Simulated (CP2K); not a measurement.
# A workflow on C10H8O (1-naphthol), part 2 of 2

CP2K 2026.2.

### 3 Vibrational wavenumbers at MNDOD (run 2)

Input file gas.inp:

```
&GLOBAL
   PROJECT_NAME gas
   RUN_TYPE VIBRATIONAL_ANALYSIS
   PRINT_LEVEL LOW
&END GLOBAL

&FORCE_EVAL
   METHOD QUICKSTEP
   &DFT
      &QS
         METHOD MNDOD
         EPS_DEFAULT 1.0E-10
         &SE
            &COULOMB
               CUTOFF [angstrom] 50
               RC_RANGE [angstrom] 0
            &END COULOMB
            &EXCHANGE
               CUTOFF [angstrom] 50
               RC_RANGE [angstrom] 0
            &END EXCHANGE
         &END SE
      &END QS
      &POISSON
         PERIODIC NONE
         POISSON_SOLVER ANALYTIC
      &END POISSON
      &SCF
         SCF_GUESS ATOMIC
         EPS_SCF 1.0E-08
         MAX_SCF 100
         ADDED_MOS 2
         &DIAGONALIZATION
            ALGORITHM STANDARD
         &END DIAGONALIZATION
         &MIXING
            METHOD DIRECT_P_MIXING
            ALPHA 0.4
         &END MIXING
      &END SCF
      &PRINT
         &MOMENTS
            PERIODIC F
            REFERENCE COM
            MAX_MOMENT 1
         &END MOMENTS
         &MULLIKEN OFF
         &END MULLIKEN
         &HIRSHFELD OFF
         &END HIRSHFELD
      &END PRINT
   &END DFT
   &SUBSYS
      &CELL
         ABC 16 10.6 17.2
         PERIODIC NONE
      &END CELL
      &COORD
         UNIT bohr
         O     20.5045924    10.3772269    16.1810313
         C     18.1119137    10.2823381    15.2521440
         C     17.9181393    10.4213747    12.6143924
         C     15.5075234    10.3401297    11.4322062
         C     13.3317287    10.1239639    12.8605652
         C     13.4535744     9.9763480    15.5671840
         C     11.1862130     9.7508866    17.0606856
         C     11.2873833     9.6069254    19.6625153
         C     13.6757004     9.6810858    20.9163429
         C     15.8825434     9.8960743    19.5383111
         C     15.8627164    10.0527421    16.8194809
         H     20.6059384    10.2890920    17.9629504
         H     19.5948744    10.5931244    11.4277200
         H     15.4049264    10.4512418     9.3757231
         H     11.4938170    10.0643336    11.9285862
         H      9.3609379     9.6940531    16.1017610
         H      9.5667461     9.4368576    20.7833856
         H     13.7311431     9.5650963    22.9733759
         H     17.6641242     9.9448803    20.5756990
      &END COORD
      &TOPOLOGY
         &CENTER_COORDINATES
         &END CENTER_COORDINATES
      &END TOPOLOGY
   &END SUBSYS
&END FORCE_EVAL

&VIBRATIONAL_ANALYSIS
   DX 0.02
   INTENSITIES T
   NPROC_REP 1
   &PRINT
      &PROGRAM_RUN_INFO ON
      &END PROGRAM_RUN_INFO
   &END PRINT
&END VIBRATIONAL_ANALYSIS
```

Command:

```console
$ OMP_NUM_THREADS=1 cp2k.psmp -i gas.inp -o gas.out
```

What it wrote:

```text
CP2K| version string:                                       CP2K version 2026.2
 CP2K| Input file name                                                   gas.inp

 GLOBAL| Basis set file name                                           BASIS_SET
 GLOBAL| Potential file name                                           POTENTIAL
 GLOBAL| Coordinate file name                                      __STD_INPUT__
 GLOBAL| Method name                                                        CP2K
 GLOBAL| Project name                                                        gas
 GLOBAL| Run type                                           VIBRATIONAL_ANALYSIS
 GLOBAL| FFT library                                                       FFTW3
 GLOBAL| Diagonalization library                                       ScaLAPACK
 GLOBAL| Global print level                                                  LOW
 GLOBAL| Total number of message passing processes                             1
 GLOBAL| Number of threads for this process                                    1
 GLOBAL| CPU model name                                                  UNKNOWN

 GENERATE|  Preliminary Number of Bonds generated:                             0
 GENERATE|  Achieved consistency in connectivity generation.

                                   2008 - 2015

 SEMIEMPIRICAL|                             Coulomb Integral cutoff/taper values
 SEMIEMPIRICAL| Cutoff [a.u.]                                             94.486
 SEMIEMPIRICAL| Taper  [a.u.]                                             94.486
 SEMIEMPIRICAL| Range  [a.u.]                                              0.000

 SEMIEMPIRICAL|                            Exchange Integral cutoff/taper values
 SEMIEMPIRICAL| Cutoff [a.u.]                                             94.486
 SEMIEMPIRICAL| Taper  [a.u.]                                             94.486
 SEMIEMPIRICAL| Range  [a.u.]                                              0.000

 TOTAL NUMBERS AND MAXIMUM NUMBERS

  Total number of            - Atomic kinds:                                   3
                             - Atoms:                                         19
                             - Shell sets:                                    30
                             - Shells:                                        30
                             - Primitive Cartesian functions:                180
                             - Cartesian basis functions:                     52
                             - Spherical basis functions:                     52

  Maximum angular momentum of the orbital basis functions:                     1

 SCF PARAMETERS         Density guess:                                    ATOMIC
                        --------------------------------------------------------
                        max_scf:                                             100
                        max_scf_history:                                       0
                        max_diis:                                              4
                        --------------------------------------------------------
                        eps_scf:                                        1.00E-08
                        eps_scf_history:                                0.00E+00
                        eps_diis:                                       1.00E-01
                        eps_eigval:                                     1.00E-05
                        --------------------------------------------------------
                        level_shift [a.u.]:                             0.000000
                        added MOs                                         2    0
                        --------------------------------------------------------
                        Mixing method:                           DIRECT_P_MIXING
                        --------------------------------------------------------
                        No outer SCF

 *******************************************************************************
 *******************************************************************************
 **                                                                           **
 **  #  #   #    #                  #     #                      ##           **
 **  #  #        ###   # ##   ###  ####         ##   # #    ###   #           **
 **  #  #   #    #  #  ##    #  #   #     #    #  #  ## #  #  #   #           **
 **   ##    #    #  #  #     # ##   #     #    #  #  #  #  # ##   #           **
 **   ##    #    ###   #      # #    ##   #     ##   #  #   # #  ###          **
 **                                                                           **
 **   ##               ##                 #                                   **
 **  #  #  # #    ###   #    #  #   ###         ###                           **
 **  #  #  ## #  #  #   #    #  #  ##     #    ##                             **
 **                           ##                                              **
 **                                       2008 - 2015                         **
 *******************************************************************************
 *******************************************************************************

  (   0 :    0,   0)

[... 2 lines left out ...]
 VIB|                                     Total energy:         -62.958370502756
[... 9 lines left out ...]
 VIB|                                     Total energy:         -62.958487813206
[... 9 lines left out ...]
 VIB|                                     Total energy:         -62.958339455731
[... 9 lines left out ...]
 VIB|                                     Total energy:         -62.958316423082
[... 9 lines left out ...]
 VIB|                                     Total energy:         -62.958458543354
[... 9 lines left out ...]
 VIB|                                     Total energy:         -62.958330616683
[... 9 lines left out ...]
 VIB|                                     Total energy:         -62.958341404517
[... 9 lines left out ...]
 VIB|                                     Total energy:         -62.958460899873
[... 9 lines left out ...]
 VIB|                                     Total energy:         -62.958337303481
[... 9 lines left out ...]
 VIB|                                     Total energy:         -62.958341946884
[... 9 lines left out ...]
 VIB|                                     Total energy:         -62.958458596518
[... 9 lines left out ...]
 VIB|                                     Total energy:         -62.958335402733
[... 9 lines left out ...]
 VIB|                                     Total energy:         -62.958329410158
[... 9 lines left out ...]
 VIB|                                     Total energy:         -62.958460288407
[... 9 lines left out ...]
 VIB|                                     Total energy:         -62.958350008095
[... 9 lines left out ...]
 VIB|                                     Total energy:         -62.958346879499
[... 9 lines left out ...]
 VIB|                                     Total energy:         -62.958455213405
[... 9 lines left out ...]
 VIB|                                     Total energy:         -62.958342922739
[... 9 lines left out ...]
 VIB|                                     Total energy:         -62.958348436453
[... 9 lines left out ...]
 VIB|                                     Total energy:         -62.958458862575
[... 9 lines left out ...]
 VIB|                                     Total energy:         -62.958327874972
[... 9 lines left out ...]
 VIB|                                     Total energy:         -62.958345604748
[... 9 lines left out ...]
 VIB|                                     Total energy:         -62.958459817423
[... 9 lines left out ...]
 VIB|                                     Total energy:         -62.958332643313
[... 9 lines left out ...]
 VIB|                                     Total energy:         -62.958341939965
[... 9 lines left out ...]
 VIB|                                     Total energy:         -62.958458622917
[... 9 lines left out ...]
 VIB|                                     Total energy:         -62.958334091538
[... 9 lines left out ...]
 VIB|                                     Total energy:         -62.958329509274
[... 9 lines left out ...]
 VIB|                                     Total energy:         -62.958459733249
[... 9 lines left out ...]
 VIB|                                     Total energy:         -62.958351900328
[... 9 lines left out ...]
 VIB|                                     Total energy:         -62.958349232868
[... 9 lines left out ...]
 VIB|                                     Total energy:         -62.958455702763
[... 9 lines left out ...]
 VIB|                                     Total energy:         -62.958340272452
[... 9 lines left out ...]
 VIB|                                     Total energy:         -62.958475982683
[... 9 lines left out ...]
 VIB|                                     Total energy:         -62.958491514689
[... 9 lines left out ...]
 VIB|                                     Total energy:         -62.958379229385
[... 9 lines left out ...]
 VIB|                                     Total energy:         -62.958433384359
[... 9 lines left out ...]
 VIB|                                     Total energy:         -62.958486206107
[... 9 lines left out ...]
 VIB|                                     Total energy:         -62.958455878630
[... 9 lines left out ...]
 VIB|                                     Total energy:         -62.958480035870
[... 9 lines left out ...]
 VIB|                                     Total energy:         -62.958486534720
[... 9 lines left out ...]
 VIB|                                     Total energy:         -62.958408191775
[... 9 lines left out ...]
 VIB|                                     Total energy:         -62.958423102044
[... 213 lines left out ...]
 VIB|                        31                   32                   33
 VIB|Frequency (cm^-1)  1.2967911431E+03    1.3479546350E+03    1.3635722179E+03
 VIB|IR int (KM/Mole)   8.6779089414E+00    4.4169290507E+00    3.1604780152E+01
 VIB|Red.Masses (a.u.)  1.2210560608E+00    1.4257774293E+00    1.7180292159E+00
 VIB|Frc consts (a.u.)  7.7708248421E-02    9.8037839734E-02    1.2088663202E-01
  ATOM  EL               X     Y     Z       X     Y     Z       X     Y     Z
     1  O              -0.01  0.00 -0.01   -0.05 -0.00 -0.00    0.02  0.00 -0.03
     2  C               0.01  0.00 -0.04    0.02  0.00  0.01    0.04  0.01 -0.09
     3  C              -0.02 -0.00  0.05    0.03 -0.00  0.04   -0.02 -0.01  0.11
[... 15 lines of this table left out ...]
    19  H               0.02  0.00 -0.01    0.31  0.05 -0.59   -0.02 -0.01  0.16

 VIB|                        34                   35                   36
 VIB|Frequency (cm^-1)  1.3935868874E+03    1.4710016246E+03    1.4982010280E+03
 VIB|IR int (KM/Mole)   1.3313367013E+01    5.6397005869E+01    1.0224427089E+01
 VIB|Red.Masses (a.u.)  1.5061818198E+00    2.6400443317E+00    2.9251243451E+00
 VIB|Frc consts (a.u.)  1.1069727972E-01    2.1618669850E-01    2.4847114350E-01
  ATOM  EL               X     Y     Z       X     Y     Z       X     Y     Z
     1  O              -0.07 -0.00 -0.02    0.06  0.01 -0.03   -0.05 -0.00 -0.01
     2  C               0.02 -0.00  0.05   -0.02 -0.00  0.01    0.04  0.00 -0.01
     3  C               0.06 -0.00  0.08    0.03 -0.00  0.05    0.12  0.00  0.10
[... 15 lines of this table left out ...]
    19  H              -0.24 -0.04  0.43    0.02  0.01 -0.22   -0.18 -0.03  0.40

 VIB|                        37                   38                   39
 VIB|Frequency (cm^-1)  1.5279690825E+03    1.5522089597E+03    1.6177903802E+03
 VIB|IR int (KM/Mole)   1.9014482679E+01    3.7367617655E+01    1.4807137109E+01
 VIB|Red.Masses (a.u.)  3.5178164682E+00    2.5210920843E+00    5.7235362386E+00
 VIB|Frc consts (a.u.)  3.1080912150E-01    2.2986906301E-01    5.6689206637E-01
  ATOM  EL               X     Y     Z       X     Y     Z       X     Y     Z
     1  O              -0.09 -0.00 -0.03    0.05  0.01 -0.04   -0.10 -0.00 -0.07
     2  C               0.11  0.01  0.00   -0.07 -0.01  0.13    0.17  0.00  0.09
     3  C               0.03 -0.01  0.12    0.09  0.00  0.03    0.18  0.01  0.08
[... 15 lines of this table left out ...]
    19  H               0.33  0.04 -0.40   -0.05 -0.01  0.09    0.14  0.02 -0.21

 VIB|                        40                   41                   42
 VIB|Frequency (cm^-1)  1.6722617852E+03    1.7158438105E+03    1.7478950835E+03
 VIB|IR int (KM/Mole)   8.1076073341E+01    8.2674821419E+01    5.6696361411E+01
 VIB|Red.Masses (a.u.)  9.4388426663E+00    9.9836070167E+00    7.7874952175E+00
 VIB|Frc consts (a.u.)  9.9889243136E-01    1.1123319897E+00    9.0036780938E-01
  ATOM  EL               X     Y     Z       X     Y     Z       X     Y     Z
     1  O               0.20  0.01  0.05    0.14  0.01  0.05   -0.08 -0.00 -0.06
     2  C              -0.43 -0.03  0.06   -0.38 -0.02  0.00    0.21 -0.00  0.25
     3  C               0.03  0.00 -0.01    0.18  0.01  0.06   -0.05  0.01 -0.20
[... 15 lines of this table left out ...]
    19  H               0.19  0.01 -0.00    0.04  0.01 -0.11   -0.01 -0.01  0.19

 VIB|                        43                   44                   45
 VIB|Frequency (cm^-1)  1.7630279345E+03    3.3956222260E+03    3.3989098517E+03
 VIB|IR int (KM/Mole)   1.9407471315E+01    1.1281749876E+00    2.2457648001E+00
 VIB|Red.Masses (a.u.)  6.9549621929E+00    1.0765676948E+00    1.0768487840E+00
 VIB|Frc consts (a.u.)  8.1809663353E-01    4.6975512137E-01    4.7078808076E-01
  ATOM  EL               X     Y     Z       X     Y     Z       X     Y     Z
     1  O              -0.04  0.00 -0.07    0.00  0.00  0.00   -0.00 -0.00 -0.00
     2  C               0.09 -0.02  0.38   -0.00  0.00 -0.00    0.00 -0.00  0.00
     3  C              -0.05  0.01 -0.26    0.00  0.00 -0.00   -0.00 -0.00  0.00
[... 15 lines of this table left out ...]
    19  H               0.06  0.01 -0.10    0.76  0.02  0.43   -0.22 -0.01 -0.12

 VIB|                        46                   47                   48
 VIB|Frequency (cm^-1)  3.4003459462E+03    3.4072675456E+03    3.4088424390E+03
 VIB|IR int (KM/Mole)   1.7768174316E+00    5.1048014941E+00    2.5482318564E-01
 VIB|Red.Masses (a.u.)  1.0757854724E+00    1.0784851584E+00    1.0793129491E+00
 VIB|Frc consts (a.u.)  4.7072073330E-01    4.7382513058E-01    4.7462727139E-01
  ATOM  EL               X     Y     Z       X     Y     Z       X     Y     Z
     1  O               0.00  0.00 -0.00    0.00  0.00 -0.00    0.00 -0.00  0.00
     2  C               0.00  0.00 -0.00    0.00  0.00 -0.00   -0.00 -0.00 -0.00
     3  C               0.02  0.00 -0.01    0.05  0.00 -0.03   -0.00 -0.00  0.00
[... 15 lines of this table left out ...]
    19  H              -0.10 -0.00 -0.06    0.03  0.00  0.01    0.28  0.01  0.16

 VIB|                        49                   50                   51
 VIB|Frequency (cm^-1)  3.4151460624E+03    3.4178502783E+03    4.0103411780E+03
 VIB|IR int (KM/Mole)   7.4285705250E+00    3.0837993062E+00    4.4880317326E+01
 VIB|Red.Masses (a.u.)  1.0840346719E+00    1.0848253979E+00    1.0648556130E+00
 VIB|Frc consts (a.u.)  4.7846831498E-01    4.7957590783E-01    6.4810416514E-01
  ATOM  EL               X     Y     Z       X     Y     Z       X     Y     Z
     1  O               0.00  0.00 -0.00    0.00 -0.00  0.00    0.00 -0.00  0.06
     2  C               0.00  0.00  0.00   -0.00  0.00 -0.00    0.00 -0.00  0.00
     3  C               0.04  0.00 -0.03   -0.00 -0.00  0.00   -0.00  0.00 -0.00
[... 15 lines of this table left out ...]
    19  H               0.01  0.00  0.01    0.18  0.01  0.10   -0.00 -0.00  0.00

 MEMORY| Estimated peak process memory [MiB]                                 146

 -------------------------------------------------------------------------------
 -                                                                             -
 -                                T I M I N G                                  -
 -                                                                             -
 -------------------------------------------------------------------------------
 SUBROUTINE                       CALLS  ASD         SELF TIME        TOTAL TIME
                                MAXIMUM       AVERAGE  MAXIMUM  AVERAGE  MAXIMUM
 CP2K                                 1  1.0    0.003    0.003   13.785   13.785
 vb_anal                              1  2.0   13.757   13.757   13.776   13.776
 -------------------------------------------------------------------------------

 -------------------------------------------------------------------------------
```

It took 14 s on 1 thread of Arm Neoverse N1, shared host; peak memory 0.14 GiB.

### 4 Outcome

What follows sums up all 2 parts.

```
                                 quantity                 value
    run 1, MNDOD: total energy at the end          -62.95849 Eh
              run 1, MNDOD: dipole moment                1.37 D
          run 1, MNDOD: heat of formation         -6.9 kcal/mol
 run 2, MNDOD: lowest harmonic wavenumber  32i cm⁻¹ (imaginary)
run 2, MNDOD: highest harmonic wavenumber             4010 cm⁻¹
```

What this shows: The optimisation (run 1, MNDOD) took 11 steps. The measured heat of formation at 298 K is -7.3 kcal/mol (CRC Handbook of Chemistry and Physics); the method is off by +0.3 kcal/mol. 1 mode is imaginary (lowest 32i cm⁻¹); so small a value may be numerical noise or a very soft motion.
